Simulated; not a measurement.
# SmHg3O: a trial structure relaxed, part 2 of 3

Aim: relax a trial structure of SmHg3O and see where it ends, then test the end with a random kick.

DFT PBE, scalar-relativistic, plane waves, PAW; 4f electrons in the core of a trivalent norm-conserving potential. Earlier steps stand in the parts before.

### 3 Relaxation on the finer mesh

input.yaml

```yaml
crystal:
  lattice:
    - [4.96250716, 0.0, 0.0]
    - [0.0, 4.96250716, 0.0]
    - [0.0, 0.0, 4.96250716]
  atoms:
    - { symbol: Sm, position: [0.5, 0.5, 0.5] }
    - { symbol: Hg, position: [0.5, 0.0, 0.0] }
    - { symbol: Hg, position: [0.0, 0.5, 0.0] }
    - { symbol: Hg, position: [0.0, 0.0, 0.5] }
    - { symbol: O, position: [0.0, 0.0, 0.0] }
basis:
  ecutwfc: 690
kpoints:
  mp_grid: { grid: [8, 8, 8] }
hamiltonian:
  xc: pbe
  pseudopotentials:
    kind: paw
    paw: { Sm: "pseudopotentials/pbe/nc/lanthanide_3plus/Sm.nc.paw" }
scf:
  occupations: { method: gaussian, width: 0.1 }
output:
  forces: true
  stress: true
  eigenvalues: true
relax:
  adjacent_minimum: "off"
  f_tol: 0.01
  max_steps: 80
  cell: { stress_tol: 0.05 }
```

Launch:

```sh
dft run input.yaml --threads 1 --pin off --max-ram 2560MiB --backend cpu --events-out ev --progress --plain --runs-dir out
```

The log of the run:

```text
Warning: RAYON_NUM_THREADS=1 ignored (pool sized by the plan → 1); use --threads N
Sm: read from a norm-conserving record beside PAW files; such a site has no one-centre terms, and under a hybrid no exact exchange with its core (scaled_semilocal), whatever hamiltonian.pseudopotentials.frozen_core_exchange says
Engine: dft, aarch64-unknown-linux-gnu
Pseudopotentials: kind: paw
Pseudopotential: Sm, nc, valence charge 11, recommended cutoff 680.284656 eV (normal), <dir>
Pseudopotential: Hg, paw, valence charge 20, recommended cutoff 420 eV (normal), Hg.paw
Pseudopotential: O, paw, valence charge 6, recommended cutoff 420 eV (normal), O.paw
Functional definition: PBE
  parameter kappa = 0.804
  parameter beta = 0.06672455060314922
  exchange = pbe_x(kappa = kappa, mu = beta*pi^2/3)
  correlation = pbe_c(beta = beta)
Crystal: 5 atoms, lattice volume = 122.209 Å³
Basis set: ecut = 690 eV, 4945 PW (Γ), exchange–correlation on 90×90×90 points (8 copies of the dense FFT grid, shifted against one another)
Bands: 47, of which v1, the nominal top of the filled ones, is band 39 counted from 1 (38 counted from 0)
Symmetry: 48 space group operations
Space group: Pm-3m (ITA 221), of the structure as read, at distance tolerance 5.0e-5 Å
k-points: 35 of 512
Non-local potential: Sm, projectors of the file, l = 0: 2, l = 1: 2, l = 2: 2, l = 3: 1
Non-local potential: Hg, projectors of the file, l = 0: 3, l = 1: 2, l = 2: 2, l = 3: 1
Non-local potential: O, projectors of the file, l = 0: 2, l = 1: 2, l = 2: 1
PAW form: soft (Blöchl's): semilocal exchange-correlation on the pseudo side does not see the compensation charge
PAW one-centre angular grid: Hg, 590 points (default); XC on 64 Gauss nodes
PAW one-centre angular grid: O, 110 points (default); XC on 64 Gauss nodes
Initial density: superposition of atomic densities (chi_scale 0.1, normalization cell, long waves kept (reshape's long-wave potential 0.04 eV rms))
Initial wavefunctions: pseudopotential atomic-orbital guess
Functional: x = pbe(κ = 0.804, μ = 0.2195149727645171), c = pbe(β = 0.06672455060314922)
SCF iter   1: F=—  HF=-43105.240270 eV  |F-HF|=—  |Δ(HF+E_count)|=         —  Δρ=2.22e-1  dr2=1.35e2  ethr=3.10e-3  ⟨swp⟩=7.2  Hψ=6097  notcnv=0
preconditioner: auto → Kerker (q_TF=auto, 2.526 Å⁻¹)  [metal: Δε(μ)=0.021 eV  Ē_g=7.281 eV  σ=0.100 eV  W_gap=0.12  n_scr=26 (ndim 8)  ℏωp=22.5 eV  f_vac=0.000  D(μ)=8.14/eV (n_scr^D=80)]
SCF iter   2: F=—  HF=-43096.204611 eV  |F-HF|=—  |Δ(HF+E_count)|=    9.04e0  Δρ=7.88e-2  dr2=1.41e1  ethr=3.10e-3  ⟨swp⟩=3.1  Hψ=3776  notcnv=0  defer=56
SCF iter   3: F=—  HF=-43095.251401 eV  |F-HF|=—  |Δ(HF+E_count)|=   9.53e-1  Δρ=1.62e-2  dr2=7.42e-1  ethr=3.10e-3  ⟨swp⟩=2.0  Hψ=2418  notcnv=0  defer=63
SCF iter   4: F=—  HF=-43095.200945 eV  |F-HF|=—  |Δ(HF+E_count)|=   5.05e-2  Δρ=5.45e-3  dr2=4.48e-2  ethr=9.64e-4  ⟨swp⟩=1.4  Hψ=1726  notcnv=0  defer=62
SCF iter   5: F=—  HF=-43095.194108 eV  |F-HF|=—  |Δ(HF+E_count)|=   6.84e-3  Δρ=2.59e-3  dr2=1.23e-2  ethr=5.81e-5  ⟨swp⟩=2.6  Hψ=2701  notcnv=0  defer=54
SCF iter   6: F=—  HF=-43095.193821 eV  |F-HF|=—  |Δ(HF+E_count)|=   2.87e-4  Δρ=2.05e-3  dr2=8.15e-3  ethr=1.60e-5  ⟨swp⟩=2.1  Hψ=1997  notcnv=0  defer=54
SCF iter   7: F=—  HF=-43095.193366 eV  |F-HF|=—  |Δ(HF+E_count)|=   4.54e-4  Δρ=7.69e-4  dr2=1.16e-3  ethr=1.06e-5  ⟨swp⟩=1.2  Hψ=1613  notcnv=0  defer=52
SCF iter   8: F=—  HF=-43095.193290 eV  |F-HF|=—  |Δ(HF+E_count)|=   7.59e-5  Δρ=7.05e-5  dr2=9.20e-6  ethr=1.51e-6  ⟨swp⟩=1.8  Hψ=1651  notcnv=0  defer=52
SCF iter   9: F=—  HF=-43095.193180 eV  |F-HF|=—  |Δ(HF+E_count)|=   1.10e-4  Δρ=2.71e-5  dr2=1.12e-6  ethr=1.19e-8  ⟨swp⟩=2.2  Hψ=2461  notcnv=0  defer=52
SCF iter  10: F=—  HF=-43095.193180 eV  |F-HF|=—  |Δ(HF+E_count)|=   8.50e-9  Δρ=9.63e-6  dr2=1.43e-7  ethr=1.45e-9  ⟨swp⟩=1.6  Hψ=1624  notcnv=0  defer=52
SCF iter  11: F=-43095.193180 eV  HF=-43095.193180 eV  |F-HF|=2.55e-10  |Δ(HF+E_count)|=  3.64e-10  Δρ=9.03e-7  dr2=8.50e-10  ethr=1.30e-10  ⟨swp⟩=11.9  Hψ=7007  notcnv=0
SCF 1 converged in 11 iterations: F = -43095.193180 eV  dr2 = 8.50e-10
relax step   1: F+E_penalty+E_count = -43095.19318003 eV  Δ(F+E_penalty+E_count) = +0.000e0 eV  max|allowed force component| = 1.128e-28 eV/Å  Δτ_max = 0.0000 Å  P = -2.088 GPa  Ω = 122.209 Å³  (11 SCF iters, dr2 threshold 1.00e-7 eV, accepted)
Crystal: 5 atoms, lattice volume = 115.224 Å³
Basis set: ecut = 690 eV, 4729 PW (Γ), exchange–correlation on 90×90×90 points (8 copies of the dense FFT grid, shifted against one another)
Initial density: handed on by an earlier stage of this run
Initial wavefunctions: those handed on with the density
iter 1 solved again at ethr=1.12e-3 eV; its pass at ethr=3.10e-3 eV (dr2=8.65e-1 eV) is discarded
SCF iter   1: F=—  HF=-43095.311342 eV  |F-HF|=—  |Δ(HF+E_count)|=         —  Δρ=1.77e-2  dr2=8.67e-1  ethr=1.12e-3  ⟨swp⟩=1.1  Hψ=7340  notcnv=0
preconditioner: auto → Kerker (q_TF=auto, 2.551 Å⁻¹)  [metal: Δε(μ)=0.035 eV  Ē_g=10.439 eV  σ=0.100 eV  W_gap=0.19  n_scr=26 (ndim 8)  ℏωp=24.7 eV  f_vac=0.000  D(μ)=4.52/eV (n_scr^D=32)]
SCF iter   2: F=—  HF=-43095.240513 eV  |F-HF|=—  |Δ(HF+E_count)|=   7.08e-2  Δρ=6.07e-3  dr2=1.53e-1  ethr=1.12e-3  ⟨swp⟩=1.7  Hψ=1734  notcnv=0
SCF iter   3: F=—  HF=-43095.223962 eV  |F-HF|=—  |Δ(HF+E_count)|=   1.66e-2  Δρ=2.41e-3  dr2=5.29e-3  ethr=1.98e-4  ⟨swp⟩=1.4  Hψ=1736  notcnv=0
SCF iter   4: F=—  HF=-43095.223018 eV  |F-HF|=—  |Δ(HF+E_count)|=   9.45e-4  Δρ=1.22e-3  dr2=3.05e-3  ethr=6.87e-6  ⟨swp⟩=2.5  Hψ=2650  notcnv=0
SCF iter   5: F=—  HF=-43095.222799 eV  |F-HF|=—  |Δ(HF+E_count)|=   2.19e-4  Δρ=1.47e-4  dr2=3.03e-5  ethr=3.96e-6  ⟨swp⟩=1.5  Hψ=1685  notcnv=0
SCF iter   6: F=—  HF=-43095.222709 eV  |F-HF|=—  |Δ(HF+E_count)|=   8.98e-5  Δρ=7.98e-5  dr2=8.58e-6  ethr=3.94e-8  ⟨swp⟩=2.0  Hψ=2450  notcnv=0
SCF iter   7: F=-43095.222709 eV  HF=-43095.222709 eV  |F-HF|=4.94e-8  |Δ(HF+E_count)|=   3.95e-7  Δρ=1.07e-5  dr2=1.65e-7  ethr=6.49e-10  ⟨swp⟩=7.3  Hψ=7439  notcnv=0
SCF 2 converged in 7 iterations: F = -43095.222709 eV  dr2 = 1.65e-7
relax step   2: F+E_penalty+E_count = -43095.22270852 eV  Δ(F+E_penalty+E_count) = -2.953e-2 eV  max|allowed force component| = 3.071e-29 eV/Å  Δτ_max = 0.0000 Å  P = +0.922 GPa  Ω = 115.224 Å³  energy of the carried Pulay correction = +6.588e-5 eV  (7 SCF iters, dr2 threshold 5.00e-7 eV, accepted)
Crystal: 5 atoms, lattice volume = 117.277 Å³
Basis set: ecut = 690 eV, 4801 PW (Γ), exchange–correlation on 90×90×90 points (8 copies of the dense FFT grid, shifted against one another)
iter 1 solved again at ethr=1.39e-4 eV; its pass at ethr=3.10e-3 eV (dr2=1.07e-1 eV) is discarded
SCF iter   1: F=—  HF=-43095.237417 eV  |F-HF|=—  |Δ(HF+E_count)|=         —  Δρ=6.30e-3  dr2=1.08e-1  ethr=1.39e-4  ⟨swp⟩=1.1  Hψ=6738  notcnv=0
preconditioner: auto → Kerker (q_TF=auto, 2.544 Å⁻¹)  [metal: Δε(μ)=0.007 eV  Ē_g=10.543 eV  σ=0.100 eV  W_gap=0.04  n_scr=26 (ndim 8)  ℏωp=24.5 eV  f_vac=0.000  D(μ)=8.12/eV (n_scr^D=80)]
SCF iter   2: F=—  HF=-43095.230015 eV  |F-HF|=—  |Δ(HF+E_count)|=   7.40e-3  Δρ=2.23e-3  dr2=1.87e-2  ethr=1.39e-4  ⟨swp⟩=1.3  Hψ=1655  notcnv=0
SCF iter   3: F=—  HF=-43095.228177 eV  |F-HF|=—  |Δ(HF+E_count)|=   1.84e-3  Δρ=4.81e-4  dr2=3.70e-4  ethr=2.43e-5  ⟨swp⟩=1.3  Hψ=1654  notcnv=0
SCF iter   4: F=—  HF=-43095.227960 eV  |F-HF|=—  |Δ(HF+E_count)|=   2.17e-4  Δρ=9.73e-5  dr2=1.23e-5  ethr=4.80e-7  ⟨swp⟩=2.5  Hψ=2521  notcnv=0
SCF iter   5: F=—  HF=-43095.227960 eV  |F-HF|=—  |Δ(HF+E_count)|=   7.63e-7  Δρ=2.12e-5  dr2=8.26e-7  ethr=1.60e-8  ⟨swp⟩=2.0  Hψ=2491  notcnv=0
SCF iter   6: F=-43095.227960 eV  HF=-43095.227960 eV  |F-HF|=1.06e-8  |Δ(HF+E_count)|=   4.58e-8  Δρ=6.18e-6  dr2=5.22e-8  ethr=6.49e-10  ⟨swp⟩=6.7  Hψ=6624  notcnv=0
SCF 3 converged in 6 iterations: F = -43095.227960 eV  dr2 = 5.22e-8
relax step   3: F+E_penalty+E_count = -43095.22796034 eV  Δ(F+E_penalty+E_count) = -5.252e-3 eV  max|allowed force component| = 1.199e-29 eV/Å  Δτ_max = 0.0000 Å  P = -0.081 GPa  Ω = 117.277 Å³  energy of the carried Pulay correction = +4.612e-5 eV  (6 SCF iters, dr2 threshold 5.00e-7 eV, accepted)
Crystal: 5 atoms, lattice volume = 117.108 Å³
iter 1 solved again at ethr=8.88e-7 eV; its pass at ethr=3.10e-3 eV (dr2=6.84e-4 eV) is discarded
SCF iter   1: F=—  HF=-43095.228164 eV  |F-HF|=—  |Δ(HF+E_count)|=         —  Δρ=5.03e-4  dr2=6.91e-4  ethr=8.88e-7  ⟨swp⟩=1.0  Hψ=5494  notcnv=0
preconditioner: auto → Kerker (q_TF=auto, 2.544 Å⁻¹)  [metal: Δε(μ)=0.017 eV  Ē_g=10.499 eV  σ=0.100 eV  W_gap=0.10  n_scr=26 (ndim 8)  ℏωp=24.5 eV  f_vac=0.000  D(μ)=7.42/eV (n_scr^D=80)]
SCF iter   2: F=—  HF=-43095.228125 eV  |F-HF|=—  |Δ(HF+E_count)|=   3.90e-5  Δρ=1.81e-4  dr2=1.22e-4  ethr=8.88e-7  ⟨swp⟩=1.1  Hψ=1647  notcnv=0
SCF iter   3: F=—  HF=-43095.228112 eV  |F-HF|=—  |Δ(HF+E_count)|=   1.35e-5  Δρ=4.15e-5  dr2=2.23e-6  ethr=1.59e-7  ⟨swp⟩=1.4  Hψ=1658  notcnv=0
SCF iter   4: F=—  HF=-43095.228006 eV  |F-HF|=—  |Δ(HF+E_count)|=   1.06e-4  Δρ=1.06e-5  dr2=1.41e-7  ethr=2.90e-9  ⟨swp⟩=2.6  Hψ=2552  notcnv=0
SCF iter   5: F=—  HF=-43095.228006 eV  |F-HF|=—  |Δ(HF+E_count)|=   6.90e-9  Δρ=3.81e-6  dr2=2.04e-8  ethr=1.83e-10  ⟨swp⟩=2.9  Hψ=3079  notcnv=0
SCF iter   6: F=-43095.228006 eV  HF=-43095.228006 eV  |F-HF|=1.46e-11  |Δ(HF+E_count)|=   2.08e-9  Δρ=8.10e-7  dr2=7.78e-10  ethr=2.14e-11  ⟨swp⟩=4.7  Hψ=5650  notcnv=0
SCF 4 converged in 6 iterations: F = -43095.228006 eV  dr2 = 7.78e-10
relax step   4: F+E_penalty+E_count = -43095.22800621 eV  Δ(F+E_penalty+E_count) = -4.586e-5 eV  max|allowed force component| = 1.562e-29 eV/Å  Δτ_max = 0.0000 Å  P = -0.003 GPa  Ω = 117.108 Å³  energy of the carried Pulay correction = +4.773e-5 eV  (6 SCF iters, dr2 threshold 1.65e-8 eV, accepted)
Initial wavefunctions: pseudopotential atomic-orbital guess (no wavefunctions were taken with the density)
iter 1 solved again at ethr=8.99e-8 eV; its pass at ethr=3.10e-3 eV (dr2=6.92e-5 eV) is discarded
SCF iter   1: F=—  HF=-43095.228090 eV  |F-HF|=—  |Δ(HF+E_count)|=         —  Δρ=7.49e-6  dr2=4.03e-9  ethr=8.99e-8  ⟨swp⟩=4.4  Hψ=10654  notcnv=0
eigensolver tolerance schedule: the retry pair's looser diagonalisation over-reported the residual by 17176.85 of it (diagonalisation noise at 0.99 of the residual, at the tolerance the schedule requests for it); recorded, not acted on — ethr = c·dr2/N_el stays at c = 1.0e-1
preconditioner: auto → Kerker (q_TF=auto, 2.544 Å⁻¹)  [metal: Δε(μ)=0.018 eV  Ē_g=10.502 eV  σ=0.100 eV  W_gap=0.10  n_scr=26 (ndim 8)  ℏωp=24.5 eV  f_vac=0.000  D(μ)=7.49/eV (n_scr^D=80)]
SCF iter   2: F=—  HF=-43095.227973 eV  |F-HF|=—  |Δ(HF+E_count)|=   1.17e-4  Δρ=3.90e-6  dr2=1.37e-9  ethr=5.23e-12  ⟨swp⟩=4.0  Hψ=4950  notcnv=0
SCF iter   3: F=—  HF=-43095.227973 eV  |F-HF|=—  |Δ(HF+E_count)|=   1.04e-8  Δρ=4.12e-7  dr2=1.55e-10  ethr=1.78e-12  ⟨swp⟩=2.0  Hψ=2580  notcnv=0
iter 4 did not close the SCF: its close was put off for the readings that it lacked (scf_convergence_deferred on its scf_iter line)
SCF iter   4: F=-43095.227973 eV  HF=-43095.227973 eV  |F-HF|=7.28e-12  |Δ(HF+E_count)|=  9.46e-11  Δρ=1.78e-7  dr2=3.77e-11  ethr=1.00e-12  ⟨swp⟩=1.0  Hψ=1646  notcnv=0
iter 5 did not close the SCF: its close was put off for the readings that it lacked (scf_convergence_deferred on its scf_iter line)
SCF iter   5: F=-43095.227973 eV  HF=-43095.227973 eV  |F-HF|=0.00e0  |Δ(HF+E_count)|=  1.46e-11  Δρ=4.22e-8  dr2=1.67e-12  ethr=1.00e-12  ⟨swp⟩=1.0  Hψ=1646  notcnv=0
iter 6 did not close the SCF: its close was put off for the readings that it lacked (scf_convergence_deferred on its scf_iter line)
SCF iter   6: F=-43095.227973 eV  HF=-43095.227973 eV  |F-HF|=2.18e-11  |Δ(HF+E_count)|=    0.00e0  Δρ=2.07e-8  dr2=1.23e-13  ethr=1.00e-12  ⟨swp⟩=1.1  Hψ=1648  notcnv=0
iter 7 did not close the SCF: its close was put off for the readings that it lacked (scf_convergence_deferred on its scf_iter line)
SCF iter   7: F=-43095.227973 eV  HF=-43095.227973 eV  |F-HF|=1.46e-11  |Δ(HF+E_count)|=  2.91e-11  Δρ=3.41e-9  dr2=8.10e-15  ethr=1.00e-12  ⟨swp⟩=1.1  Hψ=1650  notcnv=0
SCF iter   8: F=-43095.227973 eV  HF=-43095.227973 eV  |F-HF|=7.28e-12  |Δ(HF+E_count)|=    0.00e0  Δρ=1.00e-9  dr2=9.17e-16  ethr=1.00e-12  ⟨swp⟩=2.9  Hψ=4211  notcnv=0
SCF 5 converged in 8 iterations: F = -43095.227973 eV  dr2 = 9.17e-16
relax step   5: F+E_penalty+E_count = -43095.22797295 eV  Δ(F+E_penalty+E_count) = +3.325e-5 eV  max|allowed force component| = 3.418e-30 eV/Å  Δτ_max = 0.0000 Å  P = -0.003 GPa  Ω = 117.108 Å³  stress off target by 3.17e-3 GPa  SCF on the basis re-selected at this cell (its energy is not comparable with the rows above)  (8 SCF iters)
basis re-selected at this cell: Δ(F+E_penalty+E_count) = +3.325e-5 eV, ΔP = -0.001 GPa vs the last step (what re-selecting the basis moved, of the pressure what is left beyond the Pulay correction that the steps carried, after the strain that the cell walked since its last selection, with what the two solves' SCF thresholds leave and, on support functions, any second-order correction that the steps lacked; it is no measure of the basis error at this ecutwfc). This SCF's stress stands 3.17e-3 GPa from its target on what of the cell is left free (relax.cell.stress_tol is 5.00e-2 GPa) and its largest allowed force component is 3.42e-30 eV/Å (relax.f_tol is 1.00e-2 eV/Å): within both
SCF converged after 8 iterations
Free energy (F): -43095.227973 eV
Harris-Foulkes:  -43095.227973 eV  (|F-HF|=7.28e-12)
Internal energy: -43095.190508 eV  (E = F + TS)
E sigma→0 (E₀):  -43095.209240 eV
Entropy (-TS):   -0.037465 eV (-7.493 meV/atom)
Fermi energy:    12.448816 eV
--- Per-component energies (eV) ---
  E_band       = -1351.480852
  E_kinetic    = 2239.125694
  E_local      = -9586.035812  (includes V_loc(G=0)·N_el)
  E_nonlocal   = 298.104920
  E_hartree    = 4060.913758
  E_xc         = -1004.663855
  E_vxc        = -1065.102307  (∫ρ·V_xc dr)
  E_paw        = -29990.253812  (= ΣΔE_a)
  E_vpaw       = -1359.401464  (= ΣTr[D̂ρ^β])
  E_aug_tail   = 0.000604  (compensation charges beyond the density's cutoff)
  E_ewald      = -9112.382005
  E_smearing   = -0.037465  (= −TS)
  E_closure    = 0.000000  (closes the sum)
  Σ components = -43095.227973   (vs F -43095.227973, Δ=0.00e0)
--- Forces (eV/Å), atoms counted from 1 ---
  atom   1  Sm    -0.00000000    -0.00000000    -0.00000000
  atom   2  Hg     0.00000000     0.00000000    -0.00000000
  atom   3  Hg     0.00000000     0.00000000    -0.00000000
  atom   4  Hg     0.00000000     0.00000000    -0.00000000
  atom   5  O      0.00000000     0.00000000     0.00000000
  max |Σ_I F_I| component: 5.52e-30 eV/Å
--- Stress (GPa, compression-positive) ---
       -0.003167       0.000000       0.000000
        0.000000      -0.003167      -0.000000
        0.000000      -0.000000      -0.003167
  P = ⅓ Tr σ = -0.0032 GPa (-0.032 kbar)
--- Band table (eV; the first three rows and the last of 35) ---
  k-point 0: bands = ["-102.1970", "-102.1967", "-102.1967", "-50.6895", "-50.6895", "-50.6895", "-50.6885", "-50.6885", "-50.6885", "-50.5477", "-50.5477", "-50.5477", "-29.9024", "-9.2000", "-9.2000", "-9.2000", "-5.4737", "5.1167", "5.2582", "5.2582", "5.2582", "5.2858", "5.2858", "5.8234", "5.8234", "5.8234", "6.2331", "6.2331", "6.3458", "6.5807", "6.5807", "6.5807", "7.2771", "8.5459", "8.5459", "8.5459", "10.6864", "10.6864", "14.5427", "14.5427", "14.5427", "14.6622", "14.6622", "14.6622", "15.4597", "15.4597", "17.7133"]
  k-point 1: bands = ["-102.1970", "-102.1967", "-102.1967", "-50.6895", "-50.6895", "-50.6895", "-50.6885", "-50.6885", "-50.6885", "-50.5477", "-50.5477", "-50.5477", "-29.9023", "-9.2041", "-9.2001", "-9.2001", "-5.4597", "5.1995", "5.2750", "5.2873", "5.2873", "5.3101", "5.3288", "5.8061", "5.8300", "5.8300", "6.1129", "6.2349", "6.3204", "6.4941", "6.4941", "6.5807", "7.0645", "8.5606", "8.6291", "8.6291", "10.7446", "10.9837", "13.9557", "13.9557", "14.2673", "14.6508", "14.8038", "15.1568", "15.1568", "15.6522", "17.9750"]
  k-point 2: bands = ["-102.1970", "-102.1967", "-102.1967", "-50.6895", "-50.6893", "-50.6893", "-50.6886", "-50.6886", "-50.6885", "-50.5478", "-50.5477", "-50.5477", "-29.9022", "-9.2140", "-9.2003", "-9.2003", "-5.4255", "5.3210", "5.3406", "5.3728", "5.3728", "5.4459", "5.4529", "5.7590", "5.7808", "5.8410", "5.8410", "6.2248", "6.2609", "6.2939", "6.2939", "6.5808", "6.7773", "8.4487", "8.8121", "8.8121", "10.9241", "11.5724", "13.3850", "13.3850", "13.7488", "13.9602", "14.6237", "15.5171", "15.5171", "16.0127", "18.6202"]
  k-point 34: bands = ["-102.1968", "-102.1968", "-102.1968", "-50.6925", "-50.6925", "-50.6925", "-50.6854", "-50.6854", "-50.6854", "-50.5552", "-50.5442", "-50.5442", "-29.9012", "-9.2170", "-9.2170", "-9.2170", "-5.1840", "4.6302", "4.6302", "4.6302", "5.1918", "5.6410", "5.6410", "5.6410", "5.7788", "5.7788", "5.7788", "5.9108", "5.9108", "6.4429", "6.4429", "6.4429", "8.3392", "8.3392", "8.3392", "11.8048", "11.8048", "11.8048", "12.6925", "12.6925", "12.6925", "14.9199", "14.9199", "14.9744", "15.6772", "16.6580", "16.6580"]
--- Relaxed structure (4 steps of the walk, 4 accepted, 1 SCFs on fresh bases) ---
  F+E_penalty+E_count = -43095.22797295 eV   max|allowed force component| = 3.418e-30 eV/Å   (the final SCF, on the basis selected at the relaxed cell)
  cell:  # Å, volume = 117.1083 Å³
    - [4.892481830399774, 2.447535970992112e-34, 0.0]
    - [7.583349156024741e-34, 4.892481830399774, -2.5679065925163143e-34]
    - [0.0, -2.5679065925163143e-34, 4.892481830399774]
  atoms:
    - { symbol: Sm, position: [0.5, 0.5, 0.5] }
    - { symbol: Hg, position: [0.5, -6.106046160684652e-34, -1.0607961550338819e-34] }
    - { symbol: Hg, position: [4.631280774415211e-34, 0.5, -1.0607961550346762e-34] }
    - { symbol: Hg, position: [7.347953854381354e-34, 1.2677807706498468e-34, 0.5] }
    - { symbol: O, position: [-5.459219236882665e-34, 4.915884620898607e-35, 3.6222307732795027e-35] }
```

It took 2 min on 1 thread of Arm Neoverse V2, shared host; peak memory 0.6 GiB.

The steps of the relaxation:

| step | energy from step 1 (eV/cell) | largest force component (eV/Å) | pressure (GPa) | volume (Å³) |
| --- | --- | --- | --- | --- |
| 1 | 0.0000 | 0.0000 | -2.09 | 122.21 |
| 2 | -0.0295 | 0.0000 | 0.92 | 115.22 |
| 3 | -0.0348 | 0.0000 | -0.08 | 117.28 |
| 4 | -0.0348 | 0.0000 | 0.00 | 117.11 |
| 5 | -0.0348 | 0.0000 | 0.00 | 117.11 |

Step 1 is the start. Step 5 repeats the geometry before it on a plane-wave basis chosen anew for that cell, so its energy need not be comparable with the rows above.

|  | before | after | change |
| --- | --- | --- | --- |
| a (Å) | 4.963 | 4.892 | -1.4 % |
| b (Å) | 4.963 | 4.892 | -1.4 % |
| c (Å) | 4.963 | 4.892 | -1.4 % |
| volume (Å³/atom) | 24.44 | 23.42 | -4.2 % |
| shortest distance (Å) | 2.481 | 2.446 | -1.4 % |
| space group (0.01 Å) | Pm-3m | Pm-3m | same |

Forces and stress were held to the start's 48 operations: a distortion of lower symmetry was not tested.

### 4 Variant: mixing.algorithm msr1, mixing.beta 0.1, mixing.ndim 16, ecutwfc left out

Changes to input.yaml since step 3:

```diff
@@ -11,4 +11,2 @@
     - { symbol: O, position: [0.0, 0.0, 0.0] }
-basis:
-  ecutwfc: 690
 kpoints:
@@ -22,6 +20,7 @@
   occupations: { method: gaussian, width: 0.1 }
+  mixing: { algorithm: msr1, beta: 0.1, ndim: 16 }
 output:
   forces: true
+  eigenvalues: true
   stress: true
-  eigenvalues: true
 relax:
```

Launch:

```sh
dft run input.yaml --threads 1 --pin off --max-ram 2560MiB --backend cpu --events-out ev --progress --plain --runs-dir out
```

The log of the run, shortened:

```text
Warning: RAYON_NUM_THREADS=1 ignored (pool sized by the plan → 1); use --threads N
Sm: read from a norm-conserving record beside PAW files; such a site has no one-centre terms, and under a hybrid no exact exchange with its core (scaled_semilocal), whatever hamiltonian.pseudopotentials.frozen_core_exchange says
[...]
[... 2 set-up lines as earlier in the session ...]
[...]
    - [4.892511891470108, -8.9876730738071e-34, -6.419766481290785e-35]
    - [1.4123486258839729e-33, 4.892511891470108, 0.0]
    - [-1.2839532962581572e-34, 0.0, 4.892511891470108]
  atoms:
    - { symbol: Sm, position: [0.5, 0.5, 0.5] }
    - { symbol: Hg, position: [0.5, -5.381600006028616e-34, 7.761923085605451e-36] }
    - { symbol: Hg, position: [7.943034624278593e-34, 0.5, -4.398423081846814e-35] }
    - { symbol: Hg, position: [7.684303854756666e-34, 6.985730777099236e-35, 0.5] }
    - { symbol: O, position: [-7.1927153926877415e-34, 3.80334231194611e-34, 9.83176924177004e-35] }
```

It took 2.1 min on 1 thread of Arm Neoverse V2, shared host; peak memory 0.59 GiB.

| run | ending | energy change | pressure (GPa) | gap (eV) | force (eV/Å) | cycles | time |
| --- | --- | --- | --- | --- | --- | --- | --- |
| step 3 | converged | 0 | 0.0 | 0.00 | 0.00 | - | 2 min |
| variant | converged | 0.0 meV/atom | 0.0 | 0.00 | 0.00 | - | 2.1 min |

Changing the mixing and cutoff hardly moves the energy: 0.0 meV/atom.

[end of part 2 of 3]
